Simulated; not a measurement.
# Ag: a frozen normal mode

This session takes Ag and sets out to freeze in mode 6 at growing amplitude.

Method: DFT PBEsol, scalar-relativistic, plane waves, PAW.

## (1) The structure to begin with

Symmetry: Fm-3m, No. 225, cubic system. The conventional cell has a = 4.086 Å, b = 4.086 Å, c = 4.086 Å, α = 90.00°, β = 90.00°, γ = 90.00°. Ag (site symmetry m-3m) is surrounded by 12 Ag at 2.89 Å.

Structure file:

```cif
data_structure
_symmetry_space_group_name_H-M 'P 1'
_symmetry_Int_Tables_number 1
_cell_length_a 2.8894
_cell_length_b 2.8894
_cell_length_c 4.0862
_cell_angle_alpha 90.000
_cell_angle_beta 90.000
_cell_angle_gamma 90.000
_cell_volume 34.11
loop_
_atom_site_label
_atom_site_type_symbol
_atom_site_fract_x
_atom_site_fract_y
_atom_site_fract_z
_atom_site_occupancy
Ag1 Ag 0.50000 0.50000 0.50000 1
Ag2 Ag 0.00000 0.00000 0.00000 1
```

The cell is taken as given, not relaxed at this level.

## (2) The reference cell

The cell is repeated 2 times, 2 atoms in all. Reference values: F = -15044.4929 eV; pressure -2.66 GPa; largest force 0.000 eV/Å; gap on the mesh none (metal). It was computed beforehand with the settings of the runs below.

## (3) Next: a frozen normal mode

Mode 6 of the phonon run on this cell, counted from the lowest, is frozen in: each atom moves by x times its row below, so x is the largest displacement.

```
atom      ux     uy     uz
 Ag1   1.000  0.000  0.000
 Ag2  -1.000  0.000  0.000
```

## (4) x = -0.120 Å

input.yaml reads:

```yaml
crystal:
  lattice:
    - [0.0, -2.0431, -2.0431]
    - [0.0, 2.0431, -2.0431]
    - [4.0862, 0.0, 0.0]
  atoms:
    - { symbol: Ag, position: [0.5, 0.5, 0.4706328618] }
    - { symbol: Ag, position: [0.0, 0.0, 0.0293671382] }
basis:
  ecutwfc: 420
kpoints:
  mp_grid: { grid: [16, 16, 12] }
hamiltonian:
  xc: pbesol
scf:
  occupations: { method: gaussian, width: 0.15 }
output:
  forces: true
  stress: true
  eigenvalues: true
```

Launch:

```console
dft run input.yaml --threads 2 --pin off --max-ram 5120MiB --backend cpu --events-out ev --progress --plain --runs-dir out
```

Log (excerpt; [...] marks lines left out):

```text
Warning: RAYON_NUM_THREADS=2 ignored (pool sized by the plan → 2); use --threads N
[...]
Pseudopotentials: kind: paw
Pseudopotential: Ag, paw, valence charge 19, recommended cutoff 420 eV (normal), Ag.paw
Functional definition: PBEsol
[...]
Crystal: 2 atoms, lattice volume = 34.114 Å³
Basis set: ecut = 420 eV, 673 PW (Γ), exchange–correlation on 40×40×60 points (8 copies of the dense FFT grid, shifted against one another)
Bands: 23, of which v1, the nominal top of the filled ones, is band 19 counted from 1 (18 counted from 0)
Symmetry: 16 space group operations
Space group: P4/nmm (ITA 129), of the structure as read, at distance tolerance 3.2e-5 Å
k-points: 315 of 3072
[...]
SCF iter   1: F=—  HF=-15044.343759 eV  |F-HF|=—  |Δ(HF+E_count)|=         —  Δρ=1.03e-2  dr2=3.33e-2  ethr=1.77e-3  ⟨swp⟩=4.4  Hψ=26056  notcnv=0
[...]
SCF iter   6: F=-15044.334392 eV  HF=-15044.334392 eV  |F-HF|=4.06e-9  |Δ(HF+E_count)|=   5.99e-8  Δρ=6.87e-6  dr2=1.64e-8  ethr=2.63e-10  ⟨swp⟩=5.1  Hψ=27615  notcnv=0
[...]
SCF converged after 6 iterations
Free energy (F): -15044.334392 eV
[...]
E sigma→0 (E₀):  -15044.331766 eV
Entropy (-TS):   -0.005252 eV (-2.626 meV/atom)
Fermi energy:    17.162685 eV
[...]
--- Forces (eV/Å), atoms counted from 1 ---
  atom   1  Ag     1.36001589     0.00000000    -0.00000000
  atom   2  Ag    -1.36001589    -0.00000000    -0.00000000
[...]
--- Stress (GPa, compression-positive) ---
        0.739682       0.000000       0.000000
        0.000000       1.080731       0.000000
       -0.000000       0.000000       1.080731
  P = ⅓ Tr σ = 0.9670 GPa (9.670 kbar)
--- Band table (eV; the first three rows and the last of 315) ---
  k-point 0: bands = ["-74.7087", "-74.6772", "-38.2842", "-38.1960", "-38.1960", "-38.1102", "-38.1102", "-38.1099", "9.3032", "10.6737", "10.7614", "12.3437", "12.3437", "12.4696", "13.3331", "13.4558", "14.2812", "14.4644", "14.4644", "18.9143", "23.6541", "27.7727", "27.7727"]
[...]
```

Run time: 4.3 s. Hardware: 2 threads of Arm Neoverse V2, shared host; peak memory 0.44 GiB.

## (5) At x = 0.090 Å

input.yaml, as its differences from that of step 4:

```diff
@@ -6,4 +6,4 @@
   atoms:
-    - { symbol: Ag, position: [0.5, 0.5, 0.4706328618] }
-    - { symbol: Ag, position: [0.0, 0.0, 0.0293671382] }
+    - { symbol: Ag, position: [0.5, 0.5, 0.5220253536] }
+    - { symbol: Ag, position: [0.0, 0.0, -0.0220253536] }
 basis:
```

Launch:

```console
dft run input.yaml --threads 2 --pin off --max-ram 5120MiB --backend cpu --events-out ev --progress --plain --runs-dir out
```

Log (excerpt; [...] marks lines left out):

```text
Warning: RAYON_NUM_THREADS=2 ignored (pool sized by the plan → 2); use --threads N
[...]
[... 3 set-up lines as earlier in the session ...]
[...]
Crystal: 2 atoms, lattice volume = 34.114 Å³
Basis set: ecut = 420 eV, 673 PW (Γ), exchange–correlation on 40×40×60 points (8 copies of the dense FFT grid, shifted against one another)
Bands: 23, of which v1, the nominal top of the filled ones, is band 19 counted from 1 (18 counted from 0)
[... 2 set-up lines as earlier in the session ...]
k-points: 315 of 3072
[...]
SCF iter   1: F=—  HF=-15044.414219 eV  |F-HF|=—  |Δ(HF+E_count)|=         —  Δρ=1.02e-2  dr2=3.32e-2  ethr=1.77e-3  ⟨swp⟩=4.4  Hψ=26032  notcnv=0
[...]
SCF iter   6: F=-15044.404913 eV  HF=-15044.404913 eV  |F-HF|=2.77e-9  |Δ(HF+E_count)|=   5.55e-8  Δρ=6.81e-6  dr2=1.54e-8  ethr=2.63e-10  ⟨swp⟩=4.9  Hψ=26326  notcnv=0
[...]
SCF converged after 6 iterations
Free energy (F): -15044.404913 eV
[...]
E sigma→0 (E₀):  -15044.402294 eV
Entropy (-TS):   -0.005237 eV (-2.619 meV/atom)
Fermi energy:    17.159141 eV
[...]
--- Forces (eV/Å), atoms counted from 1 ---
  atom   1  Ag    -0.99468082    -0.00000000    -0.00000000
  atom   2  Ag     0.99468082     0.00000000    -0.00000000
[...]
--- Stress (GPa, compression-positive) ---
       -0.820809       0.000000      -0.000000
        0.000000      -0.523258      -0.000000
        0.000000      -0.000000      -0.523258
  P = ⅓ Tr σ = -0.6224 GPa (-6.224 kbar)
--- Band table (eV; the first three rows and the last of 315) ---
  k-point 0: bands = ["-74.7004", "-74.6727", "-38.2737", "-38.1827", "-38.1827", "-38.1069", "-38.1068", "-38.1068", "9.3097", "10.7048", "10.8200", "12.3721", "12.3721", "12.4439", "13.3900", "13.4589", "14.2603", "14.4688", "14.4688", "18.8169", "23.7474", "27.7608", "27.7608"]
[...]
```

It took 4.3 s on 2 threads of Arm Neoverse V2, shared host; peak memory 0.44 GiB.

## (6) Point x = -0.060 Å

input.yaml, as its differences from that of step 5:

```diff
@@ -6,4 +6,4 @@
   atoms:
-    - { symbol: Ag, position: [0.5, 0.5, 0.5220253536] }
-    - { symbol: Ag, position: [0.0, 0.0, -0.0220253536] }
+    - { symbol: Ag, position: [0.5, 0.5, 0.4853164309] }
+    - { symbol: Ag, position: [0.0, 0.0, 0.0146835691] }
 basis:
```

Launch:

```console
dft run input.yaml --threads 2 --pin off --max-ram 5120MiB --backend cpu --events-out ev --progress --plain --runs-dir out
```

Log (excerpt; [...] marks lines left out):

```text
[...]
SCF converged after 6 iterations
Free energy (F): -15044.454178 eV
[...]
E sigma→0 (E₀):  -15044.451542 eV
Entropy (-TS):   -0.005271 eV (-2.636 meV/atom)
Fermi energy:    17.160007 eV
[...]
--- Forces (eV/Å), atoms counted from 1 ---
  atom   1  Ag     0.65053024     0.00000000     0.00000000
  atom   2  Ag    -0.65053024    -0.00000000     0.00000000
[...]
--- Stress (GPa, compression-positive) ---
       -1.972072       0.000000       0.000000
        0.000000      -1.644044       0.000000
       -0.000000       0.000000      -1.644044
  P = ⅓ Tr σ = -1.7534 GPa (-17.534 kbar)
--- Band table (eV; the first three rows and the last of 315) ---
  k-point 0: bands = ["-74.6947", "-74.6697", "-38.2664", "-38.1735", "-38.1735", "-38.1050", "-38.1046", "-38.1046", "9.3143", "10.7276", "10.8615", "12.3929", "12.3929", "12.4257", "13.4300", "13.4604", "14.2457", "14.4712", "14.4712", "18.7475", "23.8163", "27.7522", "27.7522"]
[...]
```

Run time: 4.2 s. Hardware: 2 threads of Arm Neoverse V2, shared host; peak memory 0.44 GiB.

## (7) At x = 0.030 Å

input.yaml, as its differences from that of step 6:

```diff
@@ -6,4 +6,4 @@
   atoms:
-    - { symbol: Ag, position: [0.5, 0.5, 0.4853164309] }
-    - { symbol: Ag, position: [0.0, 0.0, 0.0146835691] }
+    - { symbol: Ag, position: [0.5, 0.5, 0.5073417845] }
+    - { symbol: Ag, position: [0.0, 0.0, -0.0073417845] }
 basis:
@@ -20 +20,5 @@
   eigenvalues: true
+  write_density: true
+  write_potential: true
+  elf: true
+  volumetric_format: npy
```

Launch:

```console
dft run input.yaml --threads 2 --pin off --max-ram 5120MiB --backend cpu --events-out ev --progress --plain --runs-dir out
```

Log (excerpt; [...] marks lines left out):

```text
Warning: RAYON_NUM_THREADS=2 ignored (pool sized by the plan → 2); use --threads N
[...]
[... 3 set-up lines as earlier in the session ...]
[...]
Crystal: 2 atoms, lattice volume = 34.114 Å³
Basis set: ecut = 420 eV, 673 PW (Γ), exchange–correlation on 40×40×60 points (8 copies of the dense FFT grid, shifted against one another)
Bands: 23, of which v1, the nominal top of the filled ones, is band 19 counted from 1 (18 counted from 0)
[... 2 set-up lines as earlier in the session ...]
k-points: 315 of 3072
[...]
SCF iter   1: F=—  HF=-15044.492501 eV  |F-HF|=—  |Δ(HF+E_count)|=         —  Δρ=1.02e-2  dr2=3.31e-2  ethr=1.77e-3  ⟨swp⟩=4.4  Hψ=26018  notcnv=0
[...]
SCF iter   6: F=-15044.483274 eV  HF=-15044.483274 eV  |F-HF|=1.19e-9  |Δ(HF+E_count)|=   5.80e-8  Δρ=6.75e-6  dr2=1.44e-8  ethr=2.63e-10  ⟨swp⟩=8.1  Hψ=41754  notcnv=0
[...]
SCF converged after 6 iterations
Free energy (F): -15044.483274 eV
[...]
E sigma→0 (E₀):  -15044.480625 eV
Entropy (-TS):   -0.005298 eV (-2.649 meV/atom)
Fermi energy:    17.162958 eV
[...]
--- Forces (eV/Å), atoms counted from 1 ---
  atom   1  Ag    -0.32129197    -0.00000000     0.00000000
  atom   2  Ag     0.32129197     0.00000000     0.00000000
[...]
--- Stress (GPa, compression-positive) ---
       -2.683253       0.000000       0.000000
        0.000000      -2.305771      -0.000000
        0.000000       0.000000      -2.305771
  P = ⅓ Tr σ = -2.4316 GPa (-24.316 kbar)
--- Band table (eV; the first three rows and the last of 315) ---
  k-point 0: bands = ["-74.6914", "-74.6680", "-38.2621", "-38.1681", "-38.1681", "-38.1041", "-38.1033", "-38.1033", "9.3170", "10.7415", "10.8864", "12.4055", "12.4055", "12.4148", "13.4536", "13.4610", "14.2369", "14.4722", "14.4722", "18.7058", "23.8586", "27.7470", "27.7470"]
[...]
```

It took 5.9 s on 2 threads of Arm Neoverse V2, shared host; peak memory 0.44 GiB.

Density in a lattice plane of the grid's cell (edges 2.89 and 4.09 Å, at 0.000 of the third edge), which holds Ag.

Ten even steps from '0' (0.10 e/Å³) to '9' (21.05 e/Å³):
```
8753100000001357
6532000000000235
3210000000000012
1000000000000000
0000000000000000
0000000000000000
0000000000000000
0000000000000000
0000000000000000
0000000000000000
0000000000000000
0000000000000000
0000000000000000
0000000000000000
0000000000000000
0000000000000000
2210000000000012
5431000000000134
8752100000001257
9863100000001368
```
Columns run along the first of these edges and rows up along the second, over one cell in 16 and 20 even steps from the bottom left corner. Atoms in the plane (fractional): Ag at (0.00, 0.99).

ELF in the same plane.

Values, 12 rows by 8 columns:
```
0.74 0.63 0.42 0.21 0.17 0.21 0.42 0.63
0.53 0.45 0.28 0.19 0.19 0.19 0.28 0.45
0.28 0.24 0.19 0.19 0.20 0.19 0.19 0.24
0.17 0.17 0.18 0.19 0.19 0.19 0.18 0.17
0.17 0.17 0.17 0.18 0.17 0.18 0.17 0.17
0.16 0.16 0.17 0.17 0.17 0.17 0.17 0.16
0.16 0.17 0.17 0.17 0.17 0.17 0.17 0.17
0.16 0.17 0.18 0.18 0.19 0.18 0.18 0.17
0.24 0.21 0.18 0.19 0.20 0.19 0.18 0.21
0.49 0.41 0.26 0.18 0.19 0.18 0.26 0.41
0.70 0.60 0.40 0.20 0.17 0.20 0.40 0.60
0.87 0.71 0.47 0.22 0.17 0.22 0.47 0.71
```
Columns run along the first of these edges and rows up along the second, over one cell in 8 and 12 even steps from the bottom left corner. Atoms in the plane (fractional): Ag at (0.00, 0.99).

Both are smooth fields of the valence electrons: close to the nuclei they are not physical.

## (8) Point x = 0.105 Å

input.yaml reads:

```yaml
crystal:
  lattice:
    - [0.0, -2.0431, -2.0431]
    - [0.0, 2.0431, -2.0431]
    - [4.0862, 0.0, 0.0]
  atoms:
    - { symbol: Ag, position: [0.5, 0.5, 0.5256962459] }
    - { symbol: Ag, position: [0.0, 0.0, -0.0256962459] }
basis:
  ecutwfc: 420
kpoints:
  mp_grid: { grid: [16, 16, 12] }
hamiltonian:
  xc: pbesol
scf:
  occupations: { method: gaussian, width: 0.15 }
output:
  forces: true
  stress: true
  eigenvalues: true
```

Launch:

```console
dft run input.yaml --threads 2 --pin off --max-ram 5120MiB --backend cpu --events-out ev --progress --plain --runs-dir out
```

Log (excerpt; [...] marks lines left out):

```text
Warning: RAYON_NUM_THREADS=2 ignored (pool sized by the plan → 2); use --threads N
[...]
[... 3 set-up lines as earlier in the session ...]
[...]
Crystal: 2 atoms, lattice volume = 34.114 Å³
Basis set: ecut = 420 eV, 673 PW (Γ), exchange–correlation on 40×40×60 points (8 copies of the dense FFT grid, shifted against one another)
Bands: 23, of which v1, the nominal top of the filled ones, is band 19 counted from 1 (18 counted from 0)
[... 2 set-up lines as earlier in the session ...]
k-points: 315 of 3072
[...]
SCF iter   1: F=—  HF=-15044.381725 eV  |F-HF|=—  |Δ(HF+E_count)|=         —  Δρ=1.02e-2  dr2=3.32e-2  ethr=1.77e-3  ⟨swp⟩=4.4  Hψ=26044  notcnv=0
[...]
SCF iter   6: F=-15044.372392 eV  HF=-15044.372392 eV  |F-HF|=3.45e-9  |Δ(HF+E_count)|=   5.96e-8  Δρ=6.89e-6  dr2=1.61e-8  ethr=2.63e-10  ⟨swp⟩=5.1  Hψ=27221  notcnv=0
[...]
SCF converged after 6 iterations
Free energy (F): -15044.372392 eV
[...]
E sigma→0 (E₀):  -15044.369776 eV
Entropy (-TS):   -0.005232 eV (-2.616 meV/atom)
Fermi energy:    17.160267 eV
[...]
--- Forces (eV/Å), atoms counted from 1 ---
  atom   1  Ag    -1.17434523    -0.00000000    -0.00000000
  atom   2  Ag     1.17434523     0.00000000    -0.00000000
[...]
--- Stress (GPa, compression-positive) ---
       -0.089752       0.000000       0.000000
        0.000000       0.216475       0.000000
        0.000000       0.000000       0.216475
  P = ⅓ Tr σ = 0.1144 GPa (1.144 kbar)
--- Band table (eV; the first three rows and the last of 315) ---
  k-point 0: bands = ["-74.7042", "-74.6748", "-38.2785", "-38.1888", "-38.1888", "-38.1084", "-38.1084", "-38.1083", "9.3067", "10.6902", "10.7928", "12.3588", "12.3588", "12.4558", "13.3637", "13.4576", "14.2700", "14.4669", "14.4669", "18.8621", "23.7036", "27.7664", "27.7664"]
[...]
```

Wall time 4.3 s (2 threads of Arm Neoverse V2, shared host); peak memory 0.44 GiB.

## (9) Point x = 0.075 Å

input.yaml, as its differences from that of step 8:

```diff
@@ -6,4 +6,4 @@
   atoms:
-    - { symbol: Ag, position: [0.5, 0.5, 0.5256962459] }
-    - { symbol: Ag, position: [0.0, 0.0, -0.0256962459] }
+    - { symbol: Ag, position: [0.5, 0.5, 0.5183544614] }
+    - { symbol: Ag, position: [0.0, 0.0, -0.0183544614] }
 basis:
```

Launch:

```console
dft run input.yaml --threads 2 --pin off --max-ram 5120MiB --backend cpu --events-out ev --progress --plain --runs-dir out
```

Log (excerpt; [...] marks lines left out):

```text
Warning: RAYON_NUM_THREADS=2 ignored (pool sized by the plan → 2); use --threads N
[...]
[... 3 set-up lines as earlier in the session ...]
[...]
Crystal: 2 atoms, lattice volume = 34.114 Å³
Basis set: ecut = 420 eV, 673 PW (Γ), exchange–correlation on 40×40×60 points (8 copies of the dense FFT grid, shifted against one another)
Bands: 23, of which v1, the nominal top of the filled ones, is band 19 counted from 1 (18 counted from 0)
[... 2 set-up lines as earlier in the session ...]
k-points: 315 of 3072
[...]
SCF iter   1: F=—  HF=-15044.441402 eV  |F-HF|=—  |Δ(HF+E_count)|=         —  Δρ=1.02e-2  dr2=3.31e-2  ethr=1.77e-3  ⟨swp⟩=4.4  Hψ=26021  notcnv=0
[...]
SCF iter   6: F=-15044.432125 eV  HF=-15044.432125 eV  |F-HF|=2.27e-9  |Δ(HF+E_count)|=   5.71e-8  Δρ=6.84e-6  dr2=1.53e-8  ethr=2.63e-10  ⟨swp⟩=4.9  Hψ=26378  notcnv=0
[...]
SCF converged after 6 iterations
Free energy (F): -15044.432125 eV
[...]
E sigma→0 (E₀):  -15044.429498 eV
Entropy (-TS):   -0.005254 eV (-2.627 meV/atom)
Fermi energy:    17.159133 eV
[...]
--- Forces (eV/Å), atoms counted from 1 ---
  atom   1  Ag    -0.82033163    -0.00000000    -0.00000000
  atom   2  Ag     0.82033163     0.00000000    -0.00000000
[...]
--- Stress (GPa, compression-positive) ---
       -1.449515       0.000000      -0.000000
        0.000000      -1.142342       0.000000
       -0.000000       0.000000      -1.142342
  P = ⅓ Tr σ = -1.2447 GPa (-12.447 kbar)
--- Band table (eV; the first three rows and the last of 315) ---
  k-point 0: bands = ["-74.6972", "-74.6710", "-38.2696", "-38.1776", "-38.1776", "-38.1058", "-38.1056", "-38.1056", "9.3122", "10.7173", "10.8429", "12.3835", "12.3835", "12.4339", "13.4121", "13.4598", "14.2523", "14.4702", "14.4702", "18.7787", "23.7851", "27.7561", "27.7561"]
[...]
```

It took 4.2 s on 2 threads of Arm Neoverse V2, shared host; peak memory 0.44 GiB.

## (10) At x = 0.045 Å

input.yaml, as its differences from that of step 9:

```diff
@@ -6,4 +6,4 @@
   atoms:
-    - { symbol: Ag, position: [0.5, 0.5, 0.5183544614] }
-    - { symbol: Ag, position: [0.0, 0.0, -0.0183544614] }
+    - { symbol: Ag, position: [0.5, 0.5, 0.5110126768] }
+    - { symbol: Ag, position: [0.0, 0.0, -0.0110126768] }
 basis:
@@ -20 +20,5 @@
   eigenvalues: true
+  write_density: true
+  write_potential: true
+  elf: true
+  volumetric_format: npy
```

Launch:

```console
dft run input.yaml --threads 2 --pin off --max-ram 5120MiB --backend cpu --events-out ev --progress --plain --runs-dir out
```

Log (excerpt; [...] marks lines left out):

```text
[...]
SCF converged after 6 iterations
Free energy (F): -15044.471194 eV
[...]
E sigma→0 (E₀):  -15044.468551 eV
Entropy (-TS):   -0.005285 eV (-2.643 meV/atom)
Fermi energy:    17.161427 eV
[...]
--- Forces (eV/Å), atoms counted from 1 ---
  atom   1  Ag    -0.48446327    -0.00000000    -0.00000000
  atom   2  Ag     0.48446327     0.00000000    -0.00000000
[...]
--- Stress (GPa, compression-positive) ---
       -2.384632       0.000000       0.000000
        0.000000      -2.031100      -0.000000
        0.000000       0.000000      -2.031100
  P = ⅓ Tr σ = -2.1489 GPa (-21.489 kbar)
--- Band table (eV; the first three rows and the last of 315) ---
  k-point 0: bands = ["-74.6927", "-74.6687", "-38.2638", "-38.1703", "-38.1703", "-38.1045", "-38.1038", "-38.1038", "9.3159", "10.7357", "10.8760", "12.4003", "12.4003", "12.4194", "13.4438", "13.4608", "14.2405", "14.4718", "14.4718", "18.7232", "23.8409", "27.7492", "27.7492"]
[...]
```

Wall time 5.9 s (2 threads of Arm Neoverse V2, shared host); peak memory 0.44 GiB.

Density in a lattice plane of the grid's cell (edges 2.89 and 4.09 Å, at 0.000 of the third edge), which holds Ag.

Ten even steps from '0' (0.10 e/Å³) to '9' (20.97 e/Å³):
```
9853100000001358
6532000000000235
3211000000000112
1100000000000001
0000000000000000
0000000000000000
0000000000000000
0000000000000000
0000000000000000
0000000000000000
0000000000000000
0000000000000000
0000000000000000
0000000000000000
0000000000000000
0000000000000000
2110000000000011
4421000000000124
8742100000001247
9863100000001368
```
Columns run along the first of these edges and rows up along the second, over one cell in 16 and 20 even steps from the bottom left corner. Atoms in the plane (fractional): Ag at (0.00, 0.99).

ELF in the same plane.

Values, 12 rows by 8 columns:
```
0.75 0.63 0.42 0.21 0.17 0.21 0.42 0.63
0.53 0.46 0.28 0.19 0.19 0.19 0.28 0.46
0.29 0.25 0.19 0.19 0.21 0.19 0.19 0.25
0.17 0.17 0.18 0.19 0.19 0.19 0.18 0.17
0.17 0.17 0.18 0.18 0.17 0.18 0.18 0.17
0.16 0.16 0.17 0.17 0.17 0.17 0.17 0.16
0.16 0.16 0.17 0.17 0.17 0.17 0.17 0.16
0.16 0.16 0.17 0.18 0.19 0.18 0.17 0.16
0.23 0.20 0.17 0.19 0.20 0.19 0.17 0.20
0.48 0.41 0.25 0.18 0.19 0.18 0.25 0.41
0.69 0.60 0.39 0.20 0.17 0.20 0.39 0.60
0.87 0.71 0.47 0.22 0.17 0.22 0.47 0.71
```
Columns run along the first of these edges and rows up along the second, over one cell in 8 and 12 even steps from the bottom left corner. Atoms in the plane (fractional): Ag at (0.00, 0.99).

Both are smooth fields of the valence electrons: close to the nuclei they are not physical.

## (11) At x = 0.015 Å

input.yaml reads:

```yaml
crystal:
  lattice:
    - [0.0, -2.0431, -2.0431]
    - [0.0, 2.0431, -2.0431]
    - [4.0862, 0.0, 0.0]
  atoms:
    - { symbol: Ag, position: [0.5, 0.5, 0.5036708923] }
    - { symbol: Ag, position: [0.0, 0.0, -0.0036708923] }
basis:
  ecutwfc: 420
kpoints:
  mp_grid: { grid: [16, 16, 12] }
hamiltonian:
  xc: pbesol
scf:
  occupations: { method: gaussian, width: 0.15 }
output:
  forces: true
  stress: true
  eigenvalues: true
```

Launch:

```console
dft run input.yaml --threads 2 --pin off --max-ram 5120MiB --backend cpu --events-out ev --progress --plain --runs-dir out
```

Log (excerpt; [...] marks lines left out):

```text
[...]
SCF converged after 6 iterations
Free energy (F): -15044.490492 eV
[...]
E sigma→0 (E₀):  -15044.487838 eV
Entropy (-TS):   -0.005308 eV (-2.654 meV/atom)
Fermi energy:    17.164126 eV
[...]
--- Forces (eV/Å), atoms counted from 1 ---
  atom   1  Ag    -0.16012725    -0.00000000    -0.00000000
  atom   2  Ag     0.16012725     0.00000000    -0.00000000
[...]
--- Stress (GPa, compression-positive) ---
       -2.864248       0.000000      -0.000000
        0.000000      -2.469810       0.000000
       -0.000000      -0.000000      -2.469810
  P = ⅓ Tr σ = -2.6013 GPa (-26.013 kbar)
--- Band table (eV; the first three rows and the last of 315) ---
  k-point 0: bands = ["-74.6906", "-74.6676", "-38.2610", "-38.1668", "-38.1668", "-38.1039", "-38.1030", "-38.1030", "9.3177", "10.7450", "10.8925", "12.4087", "12.4087", "12.4121", "13.4595", "13.4611", "14.2347", "14.4724", "14.4724", "18.6954", "23.8693", "27.7457", "27.7457"]
[...]
```

Wall time 4.2 s (2 threads of Arm Neoverse V2, shared host); peak memory 0.44 GiB.

## (12) Results of the scan

The scan, with free energies counted from the undisturbed cell:

| x (Å) | ΔE (meV/cell) | force along the mode (eV/Å) | pressure (GPa) |
| --- | --- | --- | --- |
| -0.120 | 158.5 | 2.720 | 1.0 |
| -0.060 | 38.7 | 1.301 | -1.8 |
| 0.000 | 0.0 | 0.000 | -2.7 |
| 0.015 | 2.4 | -0.320 | -2.6 |
| 0.030 | 9.6 | -0.643 | -2.4 |
| 0.045 | 21.7 | -0.969 | -2.1 |
| 0.075 | 60.8 | -1.641 | -1.2 |
| 0.090 | 88.0 | -1.989 | -0.6 |
| 0.105 | 120.5 | -2.349 | 0.1 |

Not run, since symmetry makes them alike: 0.120 repeats -0.120, -0.090 repeats 0.090, 0.060 repeats -0.060, -0.030 repeats 0.030. Energy, pressure and gap are the same there.

## (13) Results

| quantity | value |
| --- | --- |
| harmonic wavenumber of the mode | 164 cm⁻¹ |
| the same from the force at an amplitude of 0.015 Å | 164 cm⁻¹ |

What this shows: The force at the smallest amplitude gives 164 cm⁻¹ against 164 cm⁻¹ from the phonon run, so the curve is close to a parabola there. The undisturbed cell stays the lowest of the sampled points.
